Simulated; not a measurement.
# GaAsSe2: a trial structure relaxed, part 2 of 3

The task: take a trial cell of GaAsSe2 to zero force and stress.

DFT PBE, scalar-relativistic, plane waves, PAW.

### 4 Relaxation on the finer mesh

The end of the coarse run is made exact in the group found at a tolerance of 0.06 Å and reduced to its primitive cell.

Contents of input.yaml:

```yaml
crystal:
  lattice:
    - [4.2830429871, 0.0, 0.0]
    - [0.0, 4.2830429871, 0.0]
    - [0.0, 0.0, 6.9321011845]
  atoms:
    - { symbol: Ga, position: [0.0, 0.0, 0.0] }
    - { symbol: As, position: [0.5, 0.5, 0.5] }
    - { symbol: Se, position: [0.0, 0.5, 0.2786005205] }
    - { symbol: Se, position: [0.5, 0.0, 0.7213994795] }
basis:
  ecutwfc: 420
kpoints:
  mp_grid: { grid: [12, 12, 8] }
hamiltonian:
  xc: pbe
scf:
  occupations: { method: gaussian, width: 0.1 }
output:
  forces: true
  stress: true
  eigenvalues: true
relax:
  adjacent_minimum: "off"
  f_tol: 0.01
  max_steps: 80
  cell: { stress_tol: 0.05 }
```

Started as:

```bash
$ dft run input.yaml --threads 1 --pin off --max-ram 2560MiB --backend cpu --events-out ev --progress --plain --runs-dir out
```

What it wrote:

```text
Warning: RAYON_NUM_THREADS=1 ignored (pool sized by the plan → 1); use --threads N
Engine: dft, x86_64-unknown-linux-gnu
Pseudopotentials: kind: paw
Pseudopotential: Ga, paw, valence charge 13, recommended cutoff 420 eV (normal), Ga.paw
Pseudopotential: As, paw, valence charge 15, recommended cutoff 420 eV (normal), As.paw
Pseudopotential: Se, paw, valence charge 16, recommended cutoff 420 eV (normal), Se.paw
Functional definition: PBE
  parameter kappa = 0.804
  parameter beta = 0.06672455060314922
  exchange = pbe_x(kappa = kappa, mu = beta*pi^2/3)
  correlation = pbe_c(beta = beta)
Crystal: 4 atoms, lattice volume = 127.166 Å³
Basis set: ecut = 420 eV, 2527 PW (Γ), exchange–correlation on 60×60×96 points (8 copies of the dense FFT grid, shifted against one another)
Bands: 36, of which v1, the nominal top of the filled ones, is band 30 counted from 1 (29 counted from 0)
Symmetry: 8 space group operations
Space group: P-4m2 (ITA 115), of the structure as read, at distance tolerance 5.0e-5 Å
k-points: 140 of 1152 (time reversal used)
Non-local potential: Ga, projectors of the file, l = 0: 2, l = 1: 2, l = 2: 3, l = 3: 1
Non-local potential: As, projectors of the file, l = 0: 2, l = 1: 2, l = 2: 3, l = 3: 1
Non-local potential: Se, projectors of the file, l = 0: 2, l = 1: 2, l = 2: 3, l = 3: 1
PAW form: soft (Blöchl's): semilocal exchange-correlation on the pseudo side does not see the compensation charge
PAW one-centre angular grid: Ga, 590 points (default); XC on 64 Gauss nodes
PAW one-centre angular grid: As, 590 points (default); XC on 64 Gauss nodes
PAW one-centre angular grid: Se, 590 points (default); XC on 64 Gauss nodes
Initial density: superposition of atomic densities (neutral atoms: chi_scale 0, normalization atom), corrected by the library's trained network
Initial wavefunctions: pseudopotential atomic-orbital guess
Functional: x = pbe(κ = 0.804, μ = 0.2195149727645171), c = pbe(β = 0.06672455060314922)
SCF iter   1: F=—  HF=-19577.110482 eV  |F-HF|=—  |Δ(HF+E_count)|=         —  Δρ=3.93e-3  dr2=3.83e-2  ethr=1.77e-3  ⟨swp⟩=5.3  Hψ=18739  notcnv=0
preconditioner: auto → LDOS  [metal: Δε(μ)=0.009 eV  Ē_g=11.438 eV  σ=0.100 eV  W_gap=0.05  n_scr=36 (ndim 8)  ℏωp=18.0 eV  f_vac=0.188  D(μ)=1.03/eV (n_scr^D=2)  β→1.0]
SCF iter   2: F=—  HF=-19577.108660 eV  |F-HF|=—  |Δ(HF+E_count)|=   1.82e-3  Δρ=2.92e-3  dr2=3.03e-2  ethr=6.39e-5  ⟨swp⟩=2.0  Hψ=8225  notcnv=0  defer=168
SCF iter   3: F=—  HF=-19577.102518 eV  |F-HF|=—  |Δ(HF+E_count)|=   6.14e-3  Δρ=5.33e-4  dr2=1.05e-3  ethr=5.05e-5  ⟨swp⟩=2.0  Hψ=6371  notcnv=0  defer=168
SCF iter   4: F=—  HF=-19577.102405 eV  |F-HF|=—  |Δ(HF+E_count)|=   1.13e-4  Δρ=1.09e-4  dr2=2.22e-5  ethr=1.75e-6  ⟨swp⟩=2.0  Hψ=5962  notcnv=0  defer=168
SCF iter   5: F=—  HF=-19577.102411 eV  |F-HF|=—  |Δ(HF+E_count)|=   5.35e-6  Δρ=3.28e-5  dr2=1.51e-6  ethr=3.69e-8  ⟨swp⟩=2.0  Hψ=7699  notcnv=0  defer=163
SCF iter   6: F=—  HF=-19577.102411 eV  |F-HF|=—  |Δ(HF+E_count)|=   4.22e-7  Δρ=1.78e-5  dr2=2.76e-7  ethr=2.51e-9  ⟨swp⟩=2.0  Hψ=7695  notcnv=0  defer=163
SCF iter   7: F=-19577.102411 eV  HF=-19577.102411 eV  |F-HF|=2.10e-8  |Δ(HF+E_count)|=   1.27e-8  Δρ=3.37e-6  dr2=1.35e-8  ethr=1.67e-10  ⟨swp⟩=7.8  Hψ=19433  notcnv=0
SCF 1 converged in 7 iterations: F = -19577.102411 eV  dr2 = 1.35e-8
relax step   1: F+E_penalty+E_count = -19577.10241113 eV  Δ(F+E_penalty+E_count) = +0.000e0 eV  max|allowed force component| = 8.235e-2 eV/Å  Δτ_max = 0.0000 Å  P = +0.013 GPa  Ω = 127.166 Å³  (7 SCF iters, dr2 threshold 1.00e-7 eV, accepted)
Crystal: 4 atoms, lattice volume = 127.442 Å³
Basis set: ecut = 420 eV, 2495 PW (Γ), exchange–correlation on 60×60×96 points (8 copies of the dense FFT grid, shifted against one another)
Initial density: handed on by an earlier stage of this run
Initial wavefunctions: those handed on with the density
iter 1 solved again at ethr=1.11e-6 eV; its pass at ethr=3.10e-3 eV (dr2=6.68e-4 eV) is discarded
SCF iter   1: F=—  HF=-19577.105038 eV  |F-HF|=—  |Δ(HF+E_count)|=         —  Δρ=8.49e-4  dr2=6.78e-4  ethr=1.11e-6  ⟨swp⟩=2.1  Hψ=22464  notcnv=0
preconditioner: auto → LDOS  [metal: Δε(μ)=0.008 eV  Ē_g=11.442 eV  σ=0.100 eV  W_gap=0.05  n_scr=36 (ndim 8)  ℏωp=18.0 eV  f_vac=0.194  D(μ)=1.08/eV (n_scr^D=2)  β→1.0]
SCF iter   2: F=—  HF=-19577.104964 eV  |F-HF|=—  |Δ(HF+E_count)|=   7.36e-5  Δρ=4.15e-4  dr2=4.32e-4  ethr=1.11e-6  ⟨swp⟩=2.0  Hψ=9255  notcnv=0
SCF iter   3: F=—  HF=-19577.104857 eV  |F-HF|=—  |Δ(HF+E_count)|=   1.07e-4  Δρ=9.20e-5  dr2=3.84e-5  ethr=7.21e-7  ⟨swp⟩=2.0  Hψ=6406  notcnv=0
SCF iter   4: F=—  HF=-19577.104844 eV  |F-HF|=—  |Δ(HF+E_count)|=   1.28e-5  Δρ=1.89e-5  dr2=2.61e-7  ethr=6.67e-10  ⟨swp⟩=4.8  Hψ=23288  notcnv=0
SCF iter   5: F=-19577.104844 eV  HF=-19577.104844 eV  |F-HF|=1.07e-7  |Δ(HF+E_count)|=   1.77e-7  Δρ=6.67e-6  dr2=6.53e-8  ethr=4.35e-10  ⟨swp⟩=2.0  Hψ=17662  notcnv=0
SCF 2 converged in 5 iterations: F = -19577.104844 eV  dr2 = 6.53e-8
relax step   2: F+E_penalty+E_count = -19577.10484381 eV  Δ(F+E_penalty+E_count) = -2.433e-3 eV  max|allowed force component| = 1.308e-2 eV/Å  Δτ_max = 0.0196 Å  P = +0.127 GPa  Ω = 127.442 Å³  energy of the carried Pulay correction = -2.249e-5 eV  (5 SCF iters, dr2 threshold 4.00e-7 eV, accepted)
Crystal: 4 atoms, lattice volume = 128.468 Å³
iter 1 solved again at ethr=1.16e-6 eV; its pass at ethr=3.10e-3 eV (dr2=6.99e-4 eV) is discarded
SCF iter   1: F=—  HF=-19577.106410 eV  |F-HF|=—  |Δ(HF+E_count)|=         —  Δρ=7.06e-4  dr2=7.16e-4  ethr=1.16e-6  ⟨swp⟩=2.2  Hψ=23227  notcnv=0
preconditioner: auto → LDOS  [metal: Δε(μ)=0.013 eV  Ē_g=11.422 eV  σ=0.100 eV  W_gap=0.07  n_scr=36 (ndim 8)  ℏωp=17.9 eV  f_vac=0.199  D(μ)=1.10/eV (n_scr^D=2)  β→1.0]
SCF iter   2: F=—  HF=-19577.106221 eV  |F-HF|=—  |Δ(HF+E_count)|=   1.88e-4  Δρ=2.73e-4  dr2=8.33e-5  ethr=1.16e-6  ⟨swp⟩=2.0  Hψ=9251  notcnv=0
SCF iter   3: F=—  HF=-19577.106189 eV  |F-HF|=—  |Δ(HF+E_count)|=   3.26e-5  Δρ=8.70e-5  dr2=2.80e-5  ethr=1.39e-7  ⟨swp⟩=2.0  Hψ=9254  notcnv=0
SCF iter   4: F=—  HF=-19577.106181 eV  |F-HF|=—  |Δ(HF+E_count)|=   7.42e-6  Δρ=2.64e-5  dr2=5.68e-7  ethr=4.66e-8  ⟨swp⟩=2.0  Hψ=7151  notcnv=0
SCF iter   5: F=—  HF=-19577.106181 eV  |F-HF|=—  |Δ(HF+E_count)|=   1.33e-7  Δρ=6.24e-6  dr2=1.16e-7  ethr=1.47e-10  ⟨swp⟩=6.0  Hψ=21873  notcnv=0
SCF iter   6: F=-19577.106181 eV  HF=-19577.106181 eV  |F-HF|=6.25e-9  |Δ(HF+E_count)|=   4.27e-8  Δρ=3.20e-6  dr2=6.68e-9  ethr=1.47e-10  ⟨swp⟩=4.3  Hψ=18106  notcnv=0
SCF 3 converged in 6 iterations: F = -19577.106181 eV  dr2 = 6.68e-9
relax step   3: F+E_penalty+E_count = -19577.10618120 eV  Δ(F+E_penalty+E_count) = -1.337e-3 eV  max|allowed force component| = 2.071e-2 eV/Å  Δτ_max = 0.0153 Å  P = +0.009 GPa  Ω = 128.468 Å³  energy of the carried Pulay correction = -1.055e-4 eV  (6 SCF iters, dr2 threshold 8.83e-8 eV, accepted)
[... from here on, the SCF cycles and remarks between the steps are left out ...]
relax step   4: F+E_penalty+E_count = -19577.10748590 eV  Δ(F+E_penalty+E_count) = -1.305e-3 eV  max|allowed force component| = 3.479e-2 eV/Å  Δτ_max = 0.0080 Å  P = -0.049 GPa  Ω = 129.030 Å³  energy of the carried Pulay correction = -1.506e-4 eV  (6 SCF iters, dr2 threshold 4.86e-8 eV, accepted)
relax step   5: F+E_penalty+E_count = -19577.11496554 eV  Δ(F+E_penalty+E_count) = -7.480e-3 eV  max|allowed force component| = 4.834e-2 eV/Å  Δτ_max = 0.0242 Å  P = -0.383 GPa  Ω = 130.437 Å³  energy of the carried Pulay correction = -2.629e-4 eV  (7 SCF iters, dr2 threshold 1.02e-7 eV, accepted)
relax step   6: F+E_penalty+E_count = -19577.13791242 eV  Δ(F+E_penalty+E_count) = -2.295e-2 eV  max|allowed force component| = 2.538e-2 eV/Å  Δτ_max = 0.0168 Å  P = -0.777 GPa  Ω = 130.015 Å³  energy of the carried Pulay correction = -2.294e-4 eV  (6 SCF iters, dr2 threshold 4.00e-7 eV, accepted)
relax step   7: F+E_penalty+E_count = -19577.16668879 eV  Δ(F+E_penalty+E_count) = -2.878e-2 eV  max|allowed force component| = 7.382e-2 eV/Å  Δτ_max = 0.0106 Å  P = -0.952 GPa  Ω = 127.726 Å³  energy of the carried Pulay correction = -4.554e-5 eV  (6 SCF iters, dr2 threshold 4.00e-7 eV, accepted)
relax step   8: F+E_penalty+E_count = -19577.21633063 eV  Δ(F+E_penalty+E_count) = -4.964e-2 eV  max|allowed force component| = 1.387e-1 eV/Å  Δτ_max = 0.0218 Å  P = -0.269 GPa  Ω = 121.306 Å³  energy of the carried Pulay correction = +4.882e-4 eV  (8 SCF iters, dr2 threshold 4.00e-7 eV, accepted)
relax step   9: F+E_penalty+E_count = -19577.28445203 eV  Δ(F+E_penalty+E_count) = -6.812e-2 eV  max|allowed force component| = 2.074e-1 eV/Å  Δτ_max = 0.0186 Å  P = -0.355 GPa  Ω = 116.733 Å³  energy of the carried Pulay correction = +8.856e-4 eV  (6 SCF iters, dr2 threshold 4.00e-7 eV, accepted)
relax step  10: F+E_penalty+E_count = -19577.34976387 eV  Δ(F+E_penalty+E_count) = -6.531e-2 eV  max|allowed force component| = 1.986e-1 eV/Å  Δτ_max = 0.0249 Å  P = -0.416 GPa  Ω = 111.566 Å³  energy of the carried Pulay correction = +1.353e-3 eV  (6 SCF iters, dr2 threshold 4.00e-7 eV, accepted)
relax step  11: F+E_penalty+E_count = -19577.39394342 eV  Δ(F+E_penalty+E_count) = -4.418e-2 eV  max|allowed force component| = 1.057e-1 eV/Å  Δτ_max = 0.0514 Å  P = +0.073 GPa  Ω = 104.885 Å³  energy of the carried Pulay correction = +1.988e-3 eV  (6 SCF iters, dr2 threshold 4.00e-7 eV, accepted)
relax step  12: F+E_penalty+E_count = -19577.33112461 eV  Δ(F+E_penalty+E_count) = +6.282e-2 eV  max|allowed force component| = 1.818e-1 eV/Å  Δτ_max = 0.1450 Å  P = -2.520 GPa  Ω = 103.577 Å³  energy of the carried Pulay correction = +2.117e-3 eV  (8 SCF iters, dr2 threshold 4.00e-7 eV, rejected (line search))
relax step  13: F+E_penalty+E_count = -19577.40296693 eV  Δ(F+E_penalty+E_count) = -9.024e-3 eV  max|allowed force component| = 1.232e-2 eV/Å  Δτ_max = 0.0424 Å  P = +0.130 GPa  Ω = 102.061 Å³  energy of the carried Pulay correction = +2.268e-3 eV  (13 SCF iters, accepted)
relax step  14: F+E_penalty+E_count = -19577.40302945 eV  Δ(F+E_penalty+E_count) = -6.252e-5 eV  max|allowed force component| = 8.387e-3 eV/Å  Δτ_max = 0.0082 Å  P = -0.056 GPa  Ω = 102.457 Å³  energy of the carried Pulay correction = +2.228e-3 eV  (5 SCF iters, dr2 threshold 7.79e-8 eV, accepted)
relax step  15: F+E_penalty+E_count = -19577.40309868 eV  Δ(F+E_penalty+E_count) = -6.923e-5 eV  max|allowed force component| = 1.690e-3 eV/Å  Δτ_max = 0.0041 Å  P = -0.009 GPa  Ω = 102.231 Å³  energy of the carried Pulay correction = +2.251e-3 eV  (6 SCF iters, dr2 threshold 9.65e-9 eV, accepted)
relax step  16: F+E_penalty+E_count = -19577.41327961 eV  Δ(F+E_penalty+E_count) = -1.018e-2 eV  max|allowed force component| = 2.049e-3 eV/Å  Δτ_max = 0.0000 Å  P = +0.200 GPa  Ω = 102.231 Å³  stress off target by 3.06e-1 GPa  SCF on the basis re-selected at this cell (its energy is not comparable with the rows above)  (10 SCF iters)
relax step  17: F+E_penalty+E_count = -19577.41378813 eV  Δ(F+E_penalty+E_count) = -5.085e-4 eV  max|allowed force component| = 7.538e-4 eV/Å  Δτ_max = 0.0002 Å  P = +0.018 GPa  Ω = 102.253 Å³  energy of the carried Pulay correction = -4.736e-6 eV  (5 SCF iters, dr2 threshold 2.34e-7 eV, accepted)
iter 1 solved again at ethr=4.81e-8 eV; its pass at ethr=3.10e-3 eV (dr2=2.89e-5 eV) is discarded
SCF iter   1: F=—  HF=-19577.412890 eV  |F-HF|=—  |Δ(HF+E_count)|=         —  Δρ=2.24e-4  dr2=1.12e-6  ethr=4.81e-8  ⟨swp⟩=3.0  Hψ=31359  notcnv=0
preconditioner: auto → Kerker (q_TF=auto, 2.496 Å⁻¹)  [metal: Δε(μ)=0.018 eV  Ē_g=12.009 eV  σ=0.100 eV  W_gap=0.10  n_scr=26 (ndim 8)  ℏωp=20.1 eV  f_vac=0.002  D(μ)=1.90/eV (n_scr^D=10)]
SCF iter   2: F=—  HF=-19577.413560 eV  |F-HF|=—  |Δ(HF+E_count)|=   6.69e-4  Δρ=1.14e-4  dr2=3.04e-7  ethr=1.86e-9  ⟨swp⟩=2.0  Hψ=6094  notcnv=0
SCF iter   3: F=—  HF=-19577.413793 eV  |F-HF|=—  |Δ(HF+E_count)|=   2.33e-4  Δρ=5.40e-6  dr2=1.51e-8  ethr=5.07e-10  ⟨swp⟩=2.0  Hψ=6017  notcnv=0
SCF iter   4: F=—  HF=-19577.413793 eV  |F-HF|=—  |Δ(HF+E_count)|=   3.81e-7  Δρ=1.89e-6  dr2=7.19e-9  ethr=2.51e-11  ⟨swp⟩=2.0  Hψ=9218  notcnv=0
SCF iter   5: F=—  HF=-19577.413793 eV  |F-HF|=—  |Δ(HF+E_count)|=   7.48e-9  Δρ=1.25e-6  dr2=3.24e-9  ethr=1.20e-11  ⟨swp⟩=2.0  Hψ=6848  notcnv=0
SCF iter   6: F=—  HF=-19577.413793 eV  |F-HF|=—  |Δ(HF+E_count)|=  4.95e-10  Δρ=5.42e-7  dr2=6.64e-10  ethr=5.41e-12  ⟨swp⟩=2.0  Hψ=7132  notcnv=0
SCF iter   7: F=—  HF=-19577.413793 eV  |F-HF|=—  |Δ(HF+E_count)|=  3.17e-10  Δρ=1.65e-7  dr2=4.96e-11  ethr=1.11e-12  ⟨swp⟩=2.0  Hψ=6437  notcnv=0
SCF iter   8: F=-19577.413793 eV  HF=-19577.413793 eV  |F-HF|=3.64e-12  |Δ(HF+E_count)|=    0.00e0  Δρ=4.86e-8  dr2=4.25e-12  ethr=1.00e-12  ⟨swp⟩=4.0  Hψ=16796  notcnv=0
SCF 18 converged in 8 iterations: F = -19577.413793 eV  dr2 = 4.25e-12
relax step  18: F+E_penalty+E_count = -19577.41379332 eV  Δ(F+E_penalty+E_count) = -5.186e-6 eV  max|allowed force component| = 7.674e-4 eV/Å  Δτ_max = 0.0000 Å  P = +0.018 GPa  Ω = 102.253 Å³  stress off target by 3.28e-2 GPa  SCF on the basis re-selected at this cell (its energy is not comparable with the rows above)  (8 SCF iters)
basis re-selected at this cell: Δ(F+E_penalty+E_count) = -5.186e-6 eV, ΔP = -0.000 GPa vs the last step (what re-selecting the basis moved, of the pressure what is left beyond the Pulay correction that the steps carried, after the strain that the cell walked since its last selection, with what the two solves' SCF thresholds leave and, on support functions, any second-order correction that the steps lacked; it is no measure of the basis error at this ecutwfc). This SCF's stress stands 3.28e-2 GPa from its target on what of the cell is left free (relax.cell.stress_tol is 5.00e-2 GPa) and its largest allowed force component is 7.67e-4 eV/Å (relax.f_tol is 1.00e-2 eV/Å): within both
SCF converged after 8 iterations
Free energy (F): -19577.413793 eV
Harris-Foulkes:  -19577.413793 eV  (|F-HF|=3.64e-12)
Internal energy: -19577.404268 eV  (E = F + TS)
E sigma→0 (E₀):  -19577.409030 eV
Entropy (-TS):   -0.009526 eV (-2.381 meV/atom)
Fermi energy:    7.646071 eV
--- Per-component energies (eV) ---
  E_band       = -1136.914211
  E_kinetic    = 449.475396
  E_local      = -8865.453976  (includes V_loc(G=0)·N_el)
  E_nonlocal   = -1438.403934
  E_hartree    = 4391.869964
  E_xc         = -354.830911
  E_vxc        = -330.520756  (∫ρ·V_xc dr)
  E_paw        = -7642.987985  (= ΣΔE_a)
  E_vpaw       = 264.250419  (= ΣTr[D̂ρ^β])
  E_aug_tail   = -0.001267  (compensation charges beyond the density's cutoff)
  E_ewald      = -6117.071555
  E_smearing   = -0.009526  (= −TS)
  E_closure    = -0.000000  (closes the sum)
  Σ components = -19577.413793   (vs F -19577.413793, Δ=0.00e0)
--- Forces (eV/Å), atoms counted from 1 ---
  atom   1  Ga    -0.00000000    -0.00000000     0.00000000
  atom   2  As    -0.00000000    -0.00000000     0.00000000
  atom   3  Se     0.00000000     0.00000000    -0.00076738
  atom   4  Se     0.00000000     0.00000000     0.00076738
  max |Σ_I F_I| component: 1.01e-16 eV/Å
--- Stress (GPa, compression-positive) ---
        0.032810       0.000000      -0.000000
        0.000000       0.032810       0.000000
       -0.000000       0.000000      -0.012563
  P = ⅓ Tr σ = 0.0177 GPa (0.177 kbar)
--- Band table (eV; the first three rows and the last of 140) ---
  k-point 0: bands = ["-40.5566", "-40.5565", "-40.5506", "-40.5502", "-40.4878", "-40.4878", "-40.4430", "-40.4430", "-40.4303", "-40.4302", "-28.6080", "-28.6048", "-28.5004", "-28.5004", "-28.4633", "-7.4174", "-7.3646", "-7.3376", "-7.3376", "-7.3028", "-6.9811", "-5.1058", "-1.5259", "2.1110", "2.1110", "3.4624", "4.8777", "4.8777", "5.9853", "6.2470", "7.0164", "10.2620", "10.5419", "10.5419", "13.0107", "13.8048"]
  k-point 1: bands = ["-40.5566", "-40.5565", "-40.5506", "-40.5503", "-40.4878", "-40.4878", "-40.4430", "-40.4430", "-40.4303", "-40.4302", "-28.6080", "-28.6047", "-28.5005", "-28.5005", "-28.4633", "-7.4274", "-7.3585", "-7.3384", "-7.3384", "-7.3028", "-6.9148", "-5.1577", "-1.5020", "2.1827", "2.1827", "3.2660", "4.8167", "4.8167", "5.6519", "6.2900", "7.3398", "10.0551", "10.4218", "10.4218", "13.1222", "13.7356"]
  k-point 2: bands = ["-40.5566", "-40.5565", "-40.5505", "-40.5503", "-40.4878", "-40.4878", "-40.4430", "-40.4430", "-40.4302", "-40.4302", "-28.6080", "-28.6047", "-28.5005", "-28.5005", "-28.4631", "-7.4417", "-7.3500", "-7.3401", "-7.3401", "-7.3026", "-6.7358", "-5.3084", "-1.4378", "2.3798", "2.3798", "2.8376", "4.6347", "4.6347", "5.2786", "6.2521", "7.6223", "9.8385", "10.2328", "10.2328", "12.8929", "12.8929"]
  k-point 139: bands = ["-40.5565", "-40.5565", "-40.5504", "-40.5504", "-40.4879", "-40.4878", "-40.4431", "-40.4430", "-40.4302", "-40.4302", "-28.6076", "-28.6048", "-28.5005", "-28.5005", "-28.4628", "-7.3870", "-7.3870", "-7.3330", "-7.3244", "-7.3064", "-5.5036", "-5.5036", "-3.5615", "1.0905", "2.8885", "3.2353", "3.2353", "3.4235", "8.0544", "9.4496", "9.4496", "9.5649", "9.7261", "12.0487", "12.5513", "12.5513"]
--- Relaxed structure (16 steps of the walk, 15 accepted, 2 SCFs on fresh bases) ---
  F+E_penalty+E_count = -19577.41379332 eV   max|allowed force component| = 7.674e-4 eV/Å   (the final SCF, on the basis selected at the relaxed cell)
  cell:  # Å, volume = 102.2525 Å³
    - [4.8888550462894464, 4.92104783956089e-34, -7.479992716132553e-32]
    - [-1.64034927985363e-34, 4.8888550462894464, 0.0]
    - [-1.2106361417274097e-31, 0.0, 4.278187515145301]
  atoms:
    - { symbol: Ga, position: [-3.562321969976535e-32, -1.5594170267342917e-84, 6.256124333036295e-19] }
    - { symbol: As, position: [0.5, 0.5, 0.5] }
    - { symbol: Se, position: [2.1485504682632322e-33, 0.5, 0.2686406877937658] }
    - { symbol: Se, position: [0.5, 1.069105884036878e-50, 0.7313593122062342] }
```

Wall time 14 min (1 thread of Intel Xeon Platinum 8488C (Sapphire Rapids), shared host); peak memory 0.9 GiB.

Relaxation path:

| step | energy from step 1 (eV/cell) | largest force component (eV/Å) | pressure (GPa) | volume (Å³) |
| --- | --- | --- | --- | --- |
| 1 | 0.0000 | 0.0824 | 0.01 | 127.17 |
| 2 | -0.0024 | 0.0131 | 0.13 | 127.44 |
| 3 | -0.0038 | 0.0207 | 0.01 | 128.47 |
| 4 | -0.0051 | 0.0348 | -0.05 | 129.03 |
| 5 | -0.0126 | 0.0483 | -0.38 | 130.44 |
| 6 | -0.0355 | 0.0254 | -0.78 | 130.02 |
| 7 | -0.0643 | 0.0738 | -0.95 | 127.73 |
| 8 | -0.1139 | 0.1387 | -0.27 | 121.31 |
| 9 | -0.1820 | 0.2074 | -0.36 | 116.73 |
| 10 | -0.2474 | 0.1986 | -0.42 | 111.57 |
| 11 | -0.2915 | 0.1057 | 0.07 | 104.89 |
| 12 | -0.2287 | 0.1818 | -2.52 | 103.58 |
| 13 | -0.3006 | 0.0123 | 0.13 | 102.06 |
| 14 | -0.3006 | 0.0084 | -0.06 | 102.46 |
| 15 | -0.3007 | 0.0017 | -0.01 | 102.23 |
| 16 | -0.3109 | 0.0020 | 0.20 | 102.23 |
| 17 | -0.3114 | 0.0008 | 0.02 | 102.25 |
| 18 | -0.3114 | 0.0008 | 0.02 | 102.25 |

Step 1 is the start. Steps 16, 18 each repeat the geometry before them on a plane-wave basis chosen anew, so the energy can jump there without any move. Step 12 was tried and not accepted.

|  | before | after | change |
| --- | --- | --- | --- |
| a (Å) | 4.283 | 4.889 | +14.1 % |
| b (Å) | 4.283 | 4.889 | +14.1 % |
| c (Å) | 6.932 | 4.278 | -38.3 % |
| volume (Å³/atom) | 31.79 | 25.56 | -19.6 % |
| shortest distance (Å) | 2.635 | 2.637 | +0.1 % |
| space group (0.01 Å) | P-4m2 | P-4m2 | same |

The run keeps the 8 symmetry operations of the start, so it could not have lowered the symmetry.

(Continued in part 3 of 3.)
